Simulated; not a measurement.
# AlBrH4OSi: a short trajectory

Aim: follow AlBrH4OSi for 50 steps at constant energy (1500 K) and see how far bonds stretch and how energy moves between motion and potential.

Program: an electronic-structure code, Gaussian basis. Level of theory: revPBE/def2-SVP. These are calculated values, not measurements.

### Step 1. The geometry

An earlier PBE0-D4 in a triple-zeta def2 set relaxation fixed the geometry.

SMILES `[SiH3][O][AlH][Br]`, 8 atoms, charge 0, spin multiplicity 1.

Atoms are counted from 1 here; the program's logs count them from 0.

Bond lengths: Si1–O2 1.631 Å, Si1–H5 1.487 Å, Si1–H6 1.486 Å, Si1–H7 1.486 Å, O2–Al3 1.672 Å, Al3–Br4 2.248 Å, Al3–H8 1.565 Å. Angles: O2–Si1–H5 110.7°, O2–Si1–H6 109.4°, O2–Si1–H7 109.3°, H5–Si1–H6 109.1°, H5–Si1–H7 109.1°, H6–Si1–H7 109.2°, Si1–O2–Al3 160.4°, O2–Al3–Br4 118.5°, O2–Al3–H8 120.7°, Br4–Al3–H8 120.8°.

Geometry (Å):

| atom | x (Å) | y (Å) | z (Å) |
| --- | --- | --- | --- |
| Si1 | 0.25024 | 1.42964 | -0.01945 |
| O2 | 0.22530 | -0.16497 | 0.32211 |
| Al3 | -0.13532 | -1.79427 | 0.21035 |
| Br4 | -1.48388 | -2.48196 | -1.45212 |
| H5 | -0.43427 | 1.70144 | -1.31082 |
| H6 | -0.43915 | 2.17765 | 1.06356 |
| H7 | 1.65949 | 1.89103 | -0.11052 |
| H8 | 0.44979 | -2.81565 | 1.24109 |

### Step 2. The run

Input file in.yaml:

```yaml
crystal:
  periodic: [false, false, false]
  atoms:
    - {symbol: Si, position_ang: [0.250245, 1.429638, -0.019445]}
    - {symbol: O, position_ang: [0.225303, -0.164968, 0.322113]}
    - {symbol: Al, position_ang: [-0.135324, -1.794273, 0.210350]}
    - {symbol: Br, position_ang: [-1.483881, -2.481961, -1.452122]}
    - {symbol: H, position_ang: [-0.434271, 1.701435, -1.310824]}
    - {symbol: H, position_ang: [-0.439149, 2.177651, 1.063556]}
    - {symbol: H, position_ang: [1.659487, 1.891033, -0.110520]}
    - {symbol: H, position_ang: [0.449790, -2.815654, 1.241093]}
basis:
  gaussian: {orbitals: def2-SVP}
hamiltonian: {xc: {name: revPBE}}
md: {timestep: 0.5 fs, n_steps: 50, ensemble: nve, temperature: 1500, initial_velocities: maxwell_boltzmann, seed: 402}
```

Run with:

```console
$ dft run in.yaml --threads 4 --pin off --events-out ev --progress --plain --max-ram 10444MiB
```

Log:

```text
Functional definition: revPBE
  name "revPBE"
  cite "Zhang & Yang, Phys. Rev. Lett. 80, 890 (1998) doi:10.1103/PhysRevLett.80.890"
  cite "Perdew, Burke & Ernzerhof, Phys. Rev. Lett. 77, 3865 (1996) doi:10.1103/PhysRevLett.77.3865"
  parameter kappa = 1.245
  parameter beta = 0.06672455060314922
  exchange = pbe_x(kappa = kappa, mu = beta*pi^2/3)
  correlation = pbe_c(beta = beta)
1109 factors; their error is unknown
mean field evaluation 1: about -86605.8847 eV, gradient 5.9e1 eV
mean field evaluation 2: about -86553.2239 eV, gradient 1.6e2 eV
mean field evaluation 4: about -86612.3160 eV, gradient 7.9e0 eV
mean field evaluation 8: about -86612.4823 eV, gradient 1.2e-1 eV
mean field evaluation 16: about -86612.3798 eV, gradient 6.0e-5 eV
mean field -86612.37980083 eV, -3182.9462497008 hartree, gradient 6.0e-5 eV, S^2 0.000000; 0 other end points of the search recorded, 0 dependent functions left out
the calculation of the forces begins
reference -86612.37985235 eV, -3182.9462515943 hartree; 37, 37 occupied and 65, 65 virtual orbitals, 1109 factors
md step     0: t =     0.00 fs  T =  1500.0 K  F+E_penalty+E_count = -86612.37980083 eV  E_kin = 1.163340 eV  conserved = -86611.21646084 eV  (26 SCF iters)
these checks for a lower state are left out or cut short: starts, cluster_reference, orbital_swaps, neighbouring_geometries, increment
1109 factors; their error is unknown
mean field -86612.34372868 eV, -3182.9449240740 hartree, gradient 1.6e-5 eV, S^2 0.000000; 0 other end points of the search recorded, 0 dependent functions left out
the calculation of the forces begins
reference -86612.34378018 eV, -3182.9449259665 hartree; 37, 37 occupied and 65, 65 virtual orbitals, 1109 factors
md step     1: t =     0.50 fs  T =  1454.1 K  F+E_penalty+E_count = -86612.34372868 eV  E_kin = 1.127714 eV  conserved = -86611.21601432 eV  (28 SCF iters)
these checks for a lower state are left out or cut short: starts, cluster_reference, orbital_swaps, neighbouring_geometries, increment
1109 factors; their error is unknown
mean field -86612.27141566 eV, -3182.9422666195 hartree, gradient 1.5e-5 eV, S^2 0.000000; 0 other end points of the search recorded, 0 dependent functions left out
the calculation of the forces begins
reference -86612.27146715 eV, -3182.9422685115 hartree; 37, 37 occupied and 65, 65 virtual orbitals, 1109 factors
md step     2: t =     1.00 fs  T =  1361.8 K  F+E_penalty+E_count = -86612.27141566 eV  E_kin = 1.056176 eV  conserved = -86611.21523954 eV  (28 SCF iters)
[... from here on, the SCF cycles and remarks between the steps are left out ...]
md step     3: t =     1.50 fs  T =  1238.4 K  F+E_penalty+E_count = -86612.17468254 eV  E_kin = 0.960419 eV  conserved = -86611.21426394 eV  (28 SCF iters)
md step     4: t =     2.00 fs  T =  1102.8 K  F+E_penalty+E_count = -86612.06855351 eV  E_kin = 0.855285 eV  conserved = -86611.21326830 eV  (29 SCF iters)
md step     5: t =     2.50 fs  T =   974.7 K  F+E_penalty+E_count = -86611.96837886 eV  E_kin = 0.755914 eV  conserved = -86611.21246519 eV  (30 SCF iters)
md step     6: t =     3.00 fs  T =   869.7 K  F+E_penalty+E_count = -86611.88654120 eV  E_kin = 0.674510 eV  conserved = -86611.21203104 eV  (30 SCF iters)
md step     7: t =     3.50 fs  T =   796.5 K  F+E_penalty+E_count = -86611.82975479 eV  E_kin = 0.617725 eV  conserved = -86611.21202994 eV  (30 SCF iters)
md step     8: t =     4.00 fs  T =   755.2 K  F+E_penalty+E_count = -86611.79807895 eV  E_kin = 0.585698 eV  conserved = -86611.21238048 eV  (30 SCF iters)
md step     9: t =     4.50 fs  T =   739.1 K  F+E_penalty+E_count = -86611.78610108 eV  E_kin = 0.573204 eV  conserved = -86611.21289716 eV  (30 SCF iters)
md step    10: t =     5.00 fs  T =   737.9 K  F+E_penalty+E_count = -86611.78567891 eV  E_kin = 0.572297 eV  conserved = -86611.21338186 eV  (29 SCF iters)
md step    11: t =     5.50 fs  T =   741.7 K  F+E_penalty+E_count = -86611.78894669 eV  E_kin = 0.575247 eV  conserved = -86611.21369991 eV  (29 SCF iters)
md step    12: t =     6.00 fs  T =   743.5 K  F+E_penalty+E_count = -86611.79043730 eV  E_kin = 0.576631 eV  conserved = -86611.21380659 eV  (29 SCF iters)
md step    13: t =     6.50 fs  T =   740.3 K  F+E_penalty+E_count = -86611.78785825 eV  E_kin = 0.574123 eV  conserved = -86611.21373538 eV  (29 SCF iters)
md step    14: t =     7.00 fs  T =   732.6 K  F+E_penalty+E_count = -86611.78170199 eV  E_kin = 0.568144 eV  conserved = -86611.21355759 eV  (30 SCF iters)
md step    15: t =     7.50 fs  T =   723.2 K  F+E_penalty+E_count = -86611.77421568 eV  E_kin = 0.560861 eV  conserved = -86611.21335448 eV  (30 SCF iters)
md step    16: t =     8.00 fs  T =   715.6 K  F+E_penalty+E_count = -86611.76819776 eV  E_kin = 0.555003 eV  conserved = -86611.21319523 eV  (30 SCF iters)
md step    17: t =     8.50 fs  T =   712.8 K  F+E_penalty+E_count = -86611.76594430 eV  E_kin = 0.552814 eV  conserved = -86611.21312989 eV  (27 SCF iters)
md step    18: t =     9.00 fs  T =   716.0 K  F+E_penalty+E_count = -86611.76848373 eV  E_kin = 0.555299 eV  conserved = -86611.21318490 eV  (30 SCF iters)
md step    19: t =     9.50 fs  T =   724.4 K  F+E_penalty+E_count = -86611.77515924 eV  E_kin = 0.561794 eV  conserved = -86611.21336518 eV  (30 SCF iters)
md step    20: t =    10.00 fs  T =   734.9 K  F+E_penalty+E_count = -86611.78357494 eV  E_kin = 0.569927 eV  conserved = -86611.21364834 eV  (30 SCF iters)
md step    21: t =    10.50 fs  T =   742.7 K  F+E_penalty+E_count = -86611.78996566 eV  E_kin = 0.575986 eV  conserved = -86611.21397955 eV  (30 SCF iters)
md step    22: t =    11.00 fs  T =   742.4 K  F+E_penalty+E_count = -86611.79006246 eV  E_kin = 0.575793 eV  conserved = -86611.21426905 eV  (30 SCF iters)
md step    23: t =    11.50 fs  T =   729.9 K  F+E_penalty+E_count = -86611.78047305 eV  E_kin = 0.566074 eV  conserved = -86611.21439930 eV  (30 SCF iters)
md step    24: t =    12.00 fs  T =   704.2 K  F+E_penalty+E_count = -86611.76040325 eV  E_kin = 0.546141 eV  conserved = -86611.21426259 eV  (30 SCF iters)
md step    25: t =    12.50 fs  T =   669.7 K  F+E_penalty+E_count = -86611.73318607 eV  E_kin = 0.519373 eV  conserved = -86611.21381350 eV  (30 SCF iters)
md step    26: t =    13.00 fs  T =   636.5 K  F+E_penalty+E_count = -86611.70677848 eV  E_kin = 0.493641 eV  conserved = -86611.21313792 eV  (30 SCF iters)
md step    27: t =    13.50 fs  T =   618.7 K  F+E_penalty+E_count = -86611.69228250 eV  E_kin = 0.479806 eV  conserved = -86611.21247606 eV  (30 SCF iters)
md step    28: t =    14.00 fs  T =   629.4 K  F+E_penalty+E_count = -86611.70025468 eV  E_kin = 0.488111 eV  conserved = -86611.21214385 eV  (30 SCF iters)
md step    29: t =    14.50 fs  T =   675.2 K  F+E_penalty+E_count = -86611.73600639 eV  E_kin = 0.523638 eV  conserved = -86611.21236830 eV  (29 SCF iters)
md step    30: t =    15.00 fs  T =   751.9 K  F+E_penalty+E_count = -86611.79630483 eV  E_kin = 0.583170 eV  conserved = -86611.21313440 eV  (30 SCF iters)
md step    31: t =    15.50 fs  T =   845.2 K  F+E_penalty+E_count = -86611.86964322 eV  E_kin = 0.655473 eV  conserved = -86611.21417036 eV  (30 SCF iters)
md step    32: t =    16.00 fs  T =   935.1 K  F+E_penalty+E_count = -86611.94027718 eV  E_kin = 0.725189 eV  conserved = -86611.21508828 eV  (29 SCF iters)
md step    33: t =    16.50 fs  T =  1003.7 K  F+E_penalty+E_count = -86611.99400883 eV  E_kin = 0.778437 eV  conserved = -86611.21557216 eV  (28 SCF iters)
md step    34: t =    17.00 fs  T =  1041.1 K  F+E_penalty+E_count = -86612.02296228 eV  E_kin = 0.807460 eV  conserved = -86611.21550253 eV  (28 SCF iters)
md step    35: t =    17.50 fs  T =  1047.6 K  F+E_penalty+E_count = -86612.02747779 eV  E_kin = 0.812503 eV  conserved = -86611.21497526 eV  (30 SCF iters)
md step    36: t =    18.00 fs  T =  1032.2 K  F+E_penalty+E_count = -86612.01477466 eV  E_kin = 0.800538 eV  conserved = -86611.21423676 eV  (27 SCF iters)
md step    37: t =    18.50 fs  T =  1007.9 K  F+E_penalty+E_count = -86611.99529539 eV  E_kin = 0.781714 eV  conserved = -86611.21358118 eV  (30 SCF iters)
md step    38: t =    19.00 fs  T =   986.5 K  F+E_penalty+E_count = -86611.97832708 eV  E_kin = 0.765099 eV  conserved = -86611.21322831 eV  (30 SCF iters)
md step    39: t =    19.50 fs  T =   974.1 K  F+E_penalty+E_count = -86611.96869627 eV  E_kin = 0.755455 eV  conserved = -86611.21324151 eV  (30 SCF iters)
md step    40: t =    20.00 fs  T =   970.0 K  F+E_penalty+E_count = -86611.96577634 eV  E_kin = 0.752255 eV  conserved = -86611.21352133 eV  (30 SCF iters)
md step    41: t =    20.50 fs  T =   968.3 K  F+E_penalty+E_count = -86611.96489425 eV  E_kin = 0.751012 eV  conserved = -86611.21388204 eV  (30 SCF iters)
md step    42: t =    21.00 fs  T =   961.8 K  F+E_penalty+E_count = -86611.96007239 eV  E_kin = 0.745924 eV  conserved = -86611.21414889 eV  (30 SCF iters)
md step    43: t =    21.50 fs  T =   944.4 K  F+E_penalty+E_count = -86611.94666841 eV  E_kin = 0.732443 eV  conserved = -86611.21422522 eV  (28 SCF iters)
md step    44: t =    22.00 fs  T =   913.9 K  F+E_penalty+E_count = -86611.92290968 eV  E_kin = 0.708807 eV  conserved = -86611.21410263 eV  (28 SCF iters)
md step    45: t =    22.50 fs  T =   872.0 K  F+E_penalty+E_count = -86611.89011759 eV  E_kin = 0.676286 eV  conserved = -86611.21383120 eV  (29 SCF iters)
md step    46: t =    23.00 fs  T =   823.3 K  F+E_penalty+E_count = -86611.85200154 eV  E_kin = 0.638517 eV  conserved = -86611.21348420 eV  (29 SCF iters)
md step    47: t =    23.50 fs  T =   774.2 K  F+E_penalty+E_count = -86611.81355731 eV  E_kin = 0.600424 eV  conserved = -86611.21313357 eV  (29 SCF iters)
md step    48: t =    24.00 fs  T =   731.3 K  F+E_penalty+E_count = -86611.77997832 eV  E_kin = 0.567146 eV  conserved = -86611.21283225 eV  (30 SCF iters)
md step    49: t =    24.50 fs  T =   700.4 K  F+E_penalty+E_count = -86611.75580465 eV  E_kin = 0.543189 eV  conserved = -86611.21261572 eV  (30 SCF iters)
these checks for a lower state are left out or cut short: starts, cluster_reference, orbital_swaps, neighbouring_geometries, increment
1109 factors; their error is unknown
mean field -86611.74433859 eV, -3182.9228968944 hartree, gradient 2.0e-5 eV, S^2 0.000000; 0 other end points of the search recorded, 0 dependent functions left out
the calculation of the forces begins
reference -86611.74439151 eV, -3182.9228988391 hartree; 37, 37 occupied and 65, 65 virtual orbitals, 1109 factors
1109 factors; their error is unknown
mean field evaluation 416: about -86611.7443 eV, gradient 1.3e-1 eV
mean field -86611.74433859 eV, -3182.9228968944 hartree, gradient 2.0e-5 eV, S^2 0.000000; 1 other end points of the search recorded, 0 dependent functions left out
the calculation of the forces begins
reference -86611.74439151 eV, -3182.9228988391 hartree; 37, 37 occupied and 65, 65 virtual orbitals, 1109 factors
md step    50: t =    25.00 fs  T =   685.7 K  F+E_penalty+E_count = -86611.74433859 eV  E_kin = 0.531834 eV  conserved = -86611.21250498 eV  (27 SCF iters)
Total energy: -86611.74439151 eV, -3182.9228988391 hartree
Atom 0 at     0.188823     1.448435    -0.097940 Å, force     0.119451    -0.490840     0.084675 eV/Å
Atom 1 at     0.195567    -0.216842     0.311083 Å, force     0.058438     0.258929    -0.006677 eV/Å
Atom 2 at    -0.051824    -1.937024     0.344018 Å, force    -0.433469     0.105384     0.763068 eV/Å
Atom 3 at    -1.483188    -2.428651    -1.471950 Å, force     0.592873    -0.248369     0.691857 eV/Å
Atom 4 at    -0.808589     1.717616    -1.360595 Å, force     0.981977    -0.120998     1.373221 eV/Å
Atom 5 at    -0.137962     2.243337     1.231502 Å, force    -0.047211    -0.428650    -1.101777 eV/Å
Atom 6 at     1.672904     1.786133    -0.434407 Å, force    -0.846318     0.009949    -0.057591 eV/Å
Atom 7 at     0.402823    -2.897767     1.802698 Å, force    -0.425740     0.914595    -1.746776 eV/Å
Dipole moment:     0.191234     0.032092     0.121587 e Å
```

It took 52 s on 4 threads of Arm Neoverse V2, shared host; peak memory 0.42 GiB.

### Step 3. Frames and traces

One row in 4; energies are counted from the first frame:

| time (fs) | T (K) | potential (meV) | conserved (meV) | Al3–H8 (Å) |
| --- | --- | --- | --- | --- |
| 0.0 | 1500 | 0.0 | 0.00 | 1.565 |
| 2.0 | 1103 | 311.2 | 3.19 | 1.713 |
| 4.0 | 755 | 581.7 | 4.08 | 1.810 |
| 6.0 | 744 | 589.4 | 2.65 | 1.829 |
| 8.0 | 716 | 611.6 | 3.27 | 1.766 |
| 10.0 | 735 | 596.2 | 2.81 | 1.635 |
| 12.0 | 704 | 619.4 | 2.20 | 1.481 |
| 14.0 | 629 | 679.5 | 4.32 | 1.394 |
| 16.0 | 935 | 439.5 | 1.37 | 1.444 |
| 18.0 | 1032 | 365.0 | 2.22 | 1.589 |
| 20.0 | 970 | 414.0 | 2.94 | 1.735 |
| 22.0 | 914 | 456.9 | 2.36 | 1.823 |
| 24.0 | 731 | 599.8 | 3.63 | 1.832 |

Positions (Å) and forces (eV/Å) at 25.0 fs:

```xyz
8

Si    0.189    1.448   -0.098    0.119   -0.491    0.085
O     0.196   -0.217    0.311    0.058    0.259   -0.007
Al   -0.052   -1.937    0.344   -0.433    0.105    0.763
Br   -1.483   -2.429   -1.472    0.593   -0.248    0.692
H    -0.809    1.718   -1.361    0.982   -0.121    1.373
H    -0.138    2.243    1.232   -0.047   -0.429   -1.102
H     1.673    1.786   -0.434   -0.846    0.010   -0.058
H     0.403   -2.898    1.803   -0.426    0.915   -1.747
```

### Step 4. Results

| quantity | value |
| --- | --- |
| length | 50 steps of 0.5 fs |
| temperature, first and last frame | 1500, 686 K |
| temperature, second half | mean 854 K, from 619 to 1048 K |
| swing of the potential | 688 meV |
| largest change of the conserved energy | 4.43 meV |
| range of Al3–H8 | 1.393 to 1.838 Å |

What this shows: The conserved energy moves by 4.43 meV, 0.6 % of the potential's swing, so the step is short enough for this stretch. Al3–H8 swings most, by 0.44 Å; no bond breaks. A run of 25 fs gives no averages.
